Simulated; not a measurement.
# AcMgO3 (Pm-3m): an atom of O hops into a vacancy

Aim: the barrier for O5 to jump 2.80 Å into the empty O site beside it, in a 2×2×1 supercell of AcMgO3 (Pm-3m) with one O atom removed. Both ends are relaxed, then joined by a climbing-image band.

All numbers below are computed with an electronic-structure code (DFT PBEsol, scalar-relativistic, plane waves, PAW).

3 further runs of the same task are left out: 3 set aside as unsound or not needed.

## 1. The system as given

The cell holds 19 atoms (Ac4Mg4O11): a = 7.911 Å, b = 7.911 Å, c = 3.955 Å, α = 90.00°, β = 90.00°, γ = 90.00°.

The empty site lies at (-1.98, 3.96, 1.98) Å, and O5 starts at (0.00, 1.98, 1.98) Å.

Its coordinates follow in the input file.

It repeats 2×2×1 times the cell relaxed before (12.377 Å³/atom at 0.03 GPa).

## 2. The perfect supercell

File input.yaml:

```yaml
crystal:
  lattice:
    - [7.9107845214, 0.0, 0.0]
    - [0.0, 7.9107845214, 0.0]
    - [0.0, 0.0, 3.9553922607]
  atoms:
    - { symbol: Ac, position: [0.0, 0.0, 0.0] }
    - { symbol: Mg, position: [0.25, 0.25, 0.5] }
    - { symbol: O, position: [0.25, 0.25, 0.0] }
    - { symbol: O, position: [0.25, 0.0, 0.5] }
    - { symbol: O, position: [0.0, 0.25, 0.5] }
    - { symbol: Ac, position: [0.0, 0.5, 0.0] }
    - { symbol: Mg, position: [0.25, 0.75, 0.5] }
    - { symbol: O, position: [0.25, 0.75, 0.0] }
    - { symbol: O, position: [0.25, 0.5, 0.5] }
    - { symbol: O, position: [0.0, 0.75, 0.5] }
    - { symbol: Ac, position: [0.5, 0.0, 0.0] }
    - { symbol: Mg, position: [0.75, 0.25, 0.5] }
    - { symbol: O, position: [0.75, 0.25, 0.0] }
    - { symbol: O, position: [0.75, 0.0, 0.5] }
    - { symbol: O, position: [0.5, 0.25, 0.5] }
    - { symbol: Ac, position: [0.5, 0.5, 0.0] }
    - { symbol: Mg, position: [0.75, 0.75, 0.5] }
    - { symbol: O, position: [0.75, 0.75, 0.0] }
    - { symbol: O, position: [0.75, 0.5, 0.5] }
    - { symbol: O, position: [0.5, 0.75, 0.5] }
basis:
  ecutwfc: 600
  ecutrho_ratio: 5
kpoints:
  mp_grid: { grid: [2, 2, 4] }
hamiltonian:
  xc: pbesol
scf:
  occupations: { method: gaussian, width: 0.05 }
output:
  forces: true
  stress: true
  eigenvalues: true
```

The run is started by

```
$ dft run input.yaml --threads 8 --pin off --max-ram 12288MiB --backend cpu --events-out ev --progress --plain --runs-dir out
```

Log, shortened:

```text
Warning: RAYON_NUM_THREADS=8 ignored (pool sized by the plan → 8); use --threads N
[...]
Pseudopotentials: kind: paw
Pseudopotential: Ac, paw, valence charge 21, recommended cutoff 590 eV (normal), Ac.paw
Pseudopotential: Mg, paw, valence charge 10, recommended cutoff 420 eV (normal), Mg.paw
Pseudopotential: O, paw, valence charge 6, recommended cutoff 420 eV (normal), O.paw
Functional definition: PBEsol
[...]
Crystal: 20 atoms, lattice volume = 247.530 Å³
Basis set: ecut = 600 eV, 8327 PW (Γ), exchange–correlation on 144×144×72 points (8 copies of the dense FFT grid, shifted against one another)
Bands: 118, of which v1, the nominal top of the filled ones, is band 98 counted from 1 (97 counted from 0)
[...]
Entropy (-TS):   -0.038350 eV (-1.918 meV/atom)
Fermi energy:    11.776611 eV
[...]
--- Forces (eV/Å), atoms counted from 1 ---
  atom   1  Ac    -0.00000000    -0.00000000     0.00000000
  atom   2  Mg     0.00000000     0.00000000     0.00000000
  atom   3  O      0.00000000     0.00000000     0.00000000
  atom   4  O     -0.00000000    -0.00000000     0.00000000
  atom   5  O      0.00000000     0.00000000    -0.00000000
  atom   6  Ac     0.00000000    -0.00000000     0.00000000
  atom   7  Mg     0.00000000     0.00000000    -0.00000000
  atom   8  O     -0.00000000     0.00000000     0.00000000
[...]
--- Stress (GPa, compression-positive) ---
        0.244646       0.000000      -0.000000
        0.000000       0.244646       0.000000
        0.000000       0.000000       0.244616
  P = ⅓ Tr σ = 0.2446 GPa (2.446 kbar)
--- Band table (eV; the first three rows and the last of 9) ---
[...]
```

Wall time 5.8 s (8 threads of Arm Neoverse V2, shared host); peak memory 2.6 GiB.

Result: volume 12.377 Å³/atom, pressure 0.24 GPa, no gap.

## 3. Relaxing the first end

input.yaml: that of step 2 with these lines changed.

```diff
@@ -24,3 +24,2 @@
     - { symbol: O, position: [0.75, 0.75, 0.0] }
-    - { symbol: O, position: [0.75, 0.5, 0.5] }
     - { symbol: O, position: [0.5, 0.75, 0.5] }
@@ -39 +38,4 @@
   eigenvalues: true
+relax:
+  f_tol: 0.03
+  max_steps: 30
```

The run is started by

```
$ dft run input.yaml --threads 8 --pin off --max-ram 12288MiB --backend cpu --events-out ev --progress --plain --runs-dir out
```

Log, shortened:

```text
Warning: output.stress: scf.convergence.dr2_threshold = 1e-7 eV (the SCF's general default) is looser than the 1.9e-9 eV advised for a printed stress (1e-10 eV for each atom of the cell: 19). What an SCF threshold leaves in a stress goes as its square root, and in the free energy as the [...]
Warning: RAYON_NUM_THREADS=8 ignored (pool sized by the plan → 8); use --threads N
[...]
[... 3 set-up lines as earlier in the session ...]
[...]
relax step   7: F+E_penalty+E_count = -77276.52504511 eV  Δ(F+E_penalty+E_count) = -5.644e-6 eV  max|allowed force component| = 6.333e-2 eV/Å  Δτ_max = 0.0000 Å  (10 SCF iters, accepted)
[...]
relax step   8: F+E_penalty+E_count = -77276.52498563 eV  Δ(F+E_penalty+E_count) = +5.948e-5 eV  max|allowed force component| = 9.260e-2 eV/Å  Δτ_max = 0.0235 Å  (10 SCF iters, rejected (line search))
[...]
SCF iter   5: F=—  HF=-77276.525651 eV  |F-HF|=—  |Δ(HF+E_count)|=   1.08e-5  Δρ=1.10e-4  dr2=4.24e-5  ethr=1.50e-7  ⟨swp⟩=1.8  Hψ=1283  notcnv=0  defer=149
```

## 4. The log goes on: one O removed, atoms relaxed

Output, continued:

```text
SCF iter   6: F=—  HF=-77276.526198 eV  |F-HF|=—  |Δ(HF+E_count)|=   5.47e-4  Δρ=7.76e-5  dr2=2.29e-5  ethr=2.23e-8  ⟨swp⟩=1.5  Hψ=1226  notcnv=0  defer=149
SCF iter   7: F=—  HF=-77276.526195 eV  |F-HF|=—  |Δ(HF+E_count)|=   2.21e-6  Δρ=5.13e-5  dr2=1.00e-5  ethr=1.21e-8  ⟨swp⟩=1.2  Hψ=1221  notcnv=0  defer=149
SCF iter   8: F=—  HF=-77276.526194 eV  |F-HF|=—  |Δ(HF+E_count)|=   1.46e-6  Δρ=1.84e-5  dr2=1.04e-6  ethr=5.26e-9  ⟨swp⟩=2.0  Hψ=1509  notcnv=0  defer=149
SCF iter   9: F=—  HF=-77276.526194 eV  |F-HF|=—  |Δ(HF+E_count)|=   1.36e-7  Δρ=7.30e-6  dr2=1.95e-7  ethr=5.45e-10  ⟨swp⟩=2.0  Hψ=1632  notcnv=0  defer=149
SCF iter  10: F=-77276.526194 eV  HF=-77276.526194 eV  |F-HF|=6.55e-8  |Δ(HF+E_count)|=   2.39e-8  Δρ=4.81e-6  dr2=7.08e-8  ethr=5.26e-11  ⟨swp⟩=13.2  Hψ=6191  notcnv=0
SCF 9 converged in 10 iterations: F = -77276.526194 eV  dr2 = 7.08e-8
relax step   9: F+E_penalty+E_count = -77276.52619375 eV  Δ(F+E_penalty+E_count) = -1.149e-3 eV  max|allowed force component| = 1.019e-2 eV/Å  Δτ_max = 0.0118 Å  (10 SCF iters, accepted)
SCF converged after 10 iterations
Free energy (F): -77276.526194 eV
Harris-Foulkes:  -77276.526194 eV  (|F-HF|=6.55e-8)
Internal energy: -77276.500395 eV  (E = F + TS)
E sigma→0 (E₀):  -77276.513294 eV
Entropy (-TS):   -0.025799 eV (-1.358 meV/atom)
Fermi energy:    11.645512 eV
--- Per-component energies (eV) ---
  E_band       = -3144.327021
  E_kinetic    = 3834.911881
  E_local      = -19967.172691  (includes V_loc(G=0)·N_el)
  E_nonlocal   = 3452.748324
  E_hartree    = 6932.382245
  E_xc         = -3387.630534
  E_vxc        = -2094.369326  (∫ρ·V_xc dr)
  E_paw        = -48709.594262  (= ΣΔE_a)
  E_vpaw       = -2235.216254  (= ΣTr[D̂ρ^β])
  E_aug_tail   = 0.004477  (compensation charges beyond the density's cutoff)
  E_ewald      = -19433.724688
  E_core_change = 1.574852  (= ΣΔE_core)
  E_smearing   = -0.025799  (= −TS)
  E_closure    = 0.000000  (closes the sum)
  Σ components = -77276.526194   (vs F -77276.526194, Δ=0.00e0)
--- Forces (eV/Å), atoms counted from 1 ---
  atom   1  Ac    -0.00405744     0.00000000     0.00000000
  atom   2  Mg     0.00000000    -0.00116827     0.00000000
  atom   3  O      0.00000000    -0.00200142     0.00000000
  atom   4  O      0.00000000     0.00000000     0.00000000
  atom   5  O      0.00050217     0.00319771     0.00000000
  atom   6  Ac     0.00823093     0.00000000     0.00000000
  atom   7  Mg     0.00000000     0.00116827     0.00000000
  atom   8  O      0.00000000     0.00200142     0.00000000
  atom   9  O     -0.00000000     0.00000000     0.00000000
  atom  10  O      0.00050217    -0.00319771     0.00000000
  atom  11  Ac     0.00405744     0.00000000     0.00000000
  atom  12  Mg     0.00000000    -0.00173783     0.00000000
  atom  13  O      0.00000000     0.01019454     0.00000000
  atom  14  O     -0.00000000     0.00000000     0.00000000
  atom  15  O     -0.00050217     0.00319771     0.00000000
  atom  16  Ac    -0.00823093     0.00000000     0.00000000
  atom  17  Mg     0.00000000     0.00173783     0.00000000
  atom  18  O      0.00000000    -0.01019454     0.00000000
  atom  19  O     -0.00050217    -0.00319771     0.00000000
  max |Σ_I F_I| component: 4.34e-19 eV/Å
--- Stress (GPa, compression-positive) ---
        2.797001       0.000000       0.000000
        0.000000      -1.313206       0.000000
        0.000000       0.000000      -0.882993
  P = ⅓ Tr σ = 0.2003 GPa (2.003 kbar)
--- Band table (eV; the first three rows and the last of 12) ---
  k-point 0: bands = ["-60.2435", "-60.2435", "-60.2412", "-60.2407", "-60.2404", "-60.2404", "-60.2362", "-60.2361", "-60.2353", "-60.2352", "-59.8356", "-59.8356", "-59.4234", "-59.4233", "-59.4212", "-59.4208", "-59.4058", "-59.4056", "-59.4047", "-59.4047", "-59.4013", "-59.4012", "-59.3557", "-59.3556", "-26.8521", "-26.8481", "-26.7794", "-26.7791", "-26.7710", "-26.7706", "-26.3311", "-26.3277", "-26.3272", "-26.3269", "-26.3265", "-26.3248", "-21.1686", "-21.1140", "-20.4512", "-20.3886", "-5.5768", "-5.5055", "-4.9368", "-4.7897", "-4.6331", "-4.3725", "-4.1657", "-4.1346", "-3.8367", "-3.7306", "-3.6621", "-0.7142", "-0.6859", "-0.6855", "-0.5950", "-0.5155", "-0.3846", "-0.1527", "-0.1089", "0.0462", "0.1596", "0.4490", "0.6056", "7.9802", "8.1616", "8.4933", "8.4968", "8.5425", "8.5886", "9.0128", "9.0345", "9.2125", "9.2292", "9.2304", "9.5011", "9.5512", "9.6147", "9.6222", "9.7304", "9.7699", "10.2569", "10.4381", "10.4825", "10.5028", "10.5819", "10.6295", "10.7268", "10.8278", "10.9104", "11.0024", "11.1622", "11.1965", "11.2357", "11.6758", "11.7371", "11.9145", "15.0603", "15.4433", "16.1804", "17.3456", "17.5240", "17.9617", "18.0945", "18.4311", "18.4554", "18.4722", "18.5465", "18.6270", "18.7330", "18.7665", "19.0018", "19.1400", "19.1947", "19.3226"]
  k-point 1: bands = ["-60.2434", "-60.2433", "-60.2412", "-60.2406", "-60.2404", "-60.2404", "-60.2362", "-60.2361", "-60.2353", "-60.2352", "-59.8356", "-59.8356", "-59.4235", "-59.4234", "-59.4210", "-59.4206", "-59.4058", "-59.4056", "-59.4048", "-59.4048", "-59.4013", "-59.4012", "-59.3556", "-59.3556", "-26.8519", "-26.8479", "-26.7817", "-26.7814", "-26.7708", "-26.7705", "-26.3308", "-26.3300", "-26.3295", "-26.3275", "-26.3270", "-26.3247", "-21.1470", "-21.0949", "-20.4266", "-20.3664", "-5.4411", "-5.2327", "-4.9754", "-4.7398", "-4.4272", "-4.4226", "-4.3113", "-4.2857", "-4.0727", "-3.8345", "-3.8223", "-0.9103", "-0.8875", "-0.8731", "-0.6037", "-0.5462", "-0.4429", "-0.1173", "-0.0639", "-0.0423", "0.0234", "0.3425", "0.4043", "7.4336", "8.0489", "8.4550", "8.5201", "8.5526", "8.7867", "8.7921", "8.9017", "9.0660", "9.1586", "9.2670", "9.6862", "9.8799", "9.8877", "10.0061", "10.1692", "10.1872", "10.2036", "10.2195", "10.5453", "10.5636", "10.6327", "10.6675", "10.8060", "10.9222", "10.9877", "11.0084", "11.0969", "11.1611", "11.3069", "11.3624", "11.4153", "11.7020", "15.8829", "16.3211", "16.9473", "17.5852", "17.8745", "18.1738", "18.3632", "18.5655", "18.5933", "18.6700", "18.7078", "18.7829", "18.7857", "18.8885", "19.0450", "19.2586", "19.2611", "19.3999"]
  k-point 2: bands = ["-60.2432", "-60.2432", "-60.2411", "-60.2406", "-60.2405", "-60.2405", "-60.2362", "-60.2361", "-60.2354", "-60.2353", "-59.8356", "-59.8355", "-59.4235", "-59.4234", "-59.4209", "-59.4204", "-59.4058", "-59.4055", "-59.4048", "-59.4048", "-59.4013", "-59.4012", "-59.3556", "-59.3556", "-26.8518", "-26.8478", "-26.7840", "-26.7836", "-26.7707", "-26.7704", "-26.3331", "-26.3325", "-26.3305", "-26.3272", "-26.3268", "-26.3245", "-21.1253", "-21.0757", "-20.4017", "-20.3439", "-5.4736", "-4.8096", "-4.7691", "-4.7603", "-4.6666", "-4.3240", "-4.3202", "-4.3030", "-4.1746", "-4.1408", "-3.8961", "-1.3395", "-1.2374", "-1.2301", "-0.5301", "-0.5158", "-0.4191", "-0.0877", "-0.0402", "0.0187", "0.0406", "0.1505", "0.3685", "6.9602", "7.7341", "8.0009", "8.1040", "8.3295", "8.7061", "8.8567", "9.3280", "9.3630", "9.5171", "9.5806", "9.6065", "9.6911", "9.7381", "9.7465", "9.8413", "10.3147", "10.3273", "10.4723", "10.5024", "10.6044", "10.7738", "11.0195", "11.0794", "11.1258", "11.1490", "11.1704", "11.2191", "11.2709", "11.4951", "11.5047", "11.5875", "11.6612", "15.7644", "17.4433", "17.6022", "17.6928", "18.1115", "18.1582", "18.5435", "18.5855", "18.7144", "18.7434", "18.7502", "18.7735", "18.9533", "19.0193", "19.0620", "19.1346", "19.2217", "19.4958"]
  k-point 11: bands = ["-60.2432", "-60.2432", "-60.2411", "-60.2407", "-60.2405", "-60.2405", "-60.2362", "-60.2362", "-60.2354", "-60.2353", "-59.8356", "-59.8355", "-59.4235", "-59.4234", "-59.4208", "-59.4205", "-59.4057", "-59.4056", "-59.4048", "-59.4048", "-59.4013", "-59.4012", "-59.3556", "-59.3556", "-26.8512", "-26.8484", "-26.7839", "-26.7837", "-26.7706", "-26.7704", "-26.3328", "-26.3328", "-26.3275", "-26.3275", "-26.3270", "-26.3270", "-21.1154", "-21.0848", "-20.3888", "-20.3585", "-5.2472", "-4.9680", "-4.7653", "-4.6733", "-4.6416", "-4.6318", "-4.4704", "-4.2280", "-4.0624", "-4.0020", "-3.9854", "-1.0136", "-0.9660", "-0.9274", "-0.8595", "-0.8193", "-0.5707", "-0.2571", "-0.2151", "-0.0686", "-0.0008", "0.2553", "0.4846", "7.5438", "7.5439", "7.6087", "8.3753", "8.5093", "8.8609", "8.9201", "9.2757", "9.3114", "9.6806", "9.7757", "9.8868", "9.9358", "9.9427", "10.0050", "10.0435", "10.0832", "10.1183", "10.1406", "10.6446", "10.6595", "10.6953", "10.7388", "10.9577", "10.9816", "10.9995", "11.1432", "11.2309", "11.2511", "11.2818", "11.3076", "11.3941", "11.4464", "16.0902", "17.6922", "17.7915", "17.9712", "18.3030", "18.3248", "18.5156", "18.5765", "18.6583", "18.6920", "18.7047", "18.7206", "18.7745", "18.7913", "18.7969", "19.1572", "19.3667", "19.3778"]
--- Relaxed structure (9 steps of the walk, 7 accepted, 0 SCFs on fresh bases) ---
  F+E_penalty+E_count = -77276.52619375 eV   max|allowed force component| = 1.019e-2 eV/Å
  atoms:
    - { symbol: Ac, position: [0.013933711283839299, 3.065674540208776e-19, 0.0] }
    - { symbol: Mg, position: [0.25, 0.2497269735384905, 0.5] }
    - { symbol: O, position: [0.25, 0.23659650350962644, 0.0] }
    - { symbol: O, position: [0.25, 3.065674540208776e-19, 0.5] }
    - { symbol: O, position: [-0.004312811031845022, 0.2691628425620333, 0.5] }
    - { symbol: Ac, position: [0.01592699141041677, 0.5, 0.0] }
    - { symbol: Mg, position: [0.25, 0.7502730264615095, 0.5] }
    - { symbol: O, position: [0.25, 0.7634034964903736, 0.0] }
    - { symbol: O, position: [0.25, 0.5, 0.5] }
    - { symbol: O, position: [-0.004312811031845022, 0.7308371574379667, 0.5] }
    - { symbol: Ac, position: [0.4860662887161607, 3.065674540208776e-19, 0.0] }
    - { symbol: Mg, position: [0.75, 0.24538727930236579, 0.5] }
    - { symbol: O, position: [0.75, 0.3103877376155496, 0.0] }
    - { symbol: O, position: [0.75, 3.065674540208776e-19, 0.5] }
    - { symbol: O, position: [0.504312811031845, 0.2691628425620333, 0.5] }
    - { symbol: Ac, position: [0.48407300858958324, 0.5, 0.0] }
    - { symbol: Mg, position: [0.75, 0.7546127206976342, 0.5] }
    - { symbol: O, position: [0.75, 0.6896122623844503, 0.0] }
    - { symbol: O, position: [0.504312811031845, 0.7308371574379667, 0.5] }
```

Run time: 65 s. Hardware: 8 threads of Arm Neoverse V2, shared host; peak memory 2.7 GiB.

The steps of the relaxation:

```tsv
step	energy from step 1 (eV/cell)	largest force component (eV/Å)
1	0.0000	2.7562
2	-1.2947	1.1936
3	-1.7975	0.5250
4	-1.9190	0.3502
5	-1.9476	0.0633
6x	-1.9476	0.0896
7	-1.9476	0.0633
8x	-1.9476	0.0926
9	-1.9488	0.0102
```

Step 1 is the start. 2 steps were tried and not accepted (marked x).

The largest move, 0.48 Å, is shared by several atoms, O18 among them.

(Continued in part 2 of 3.)
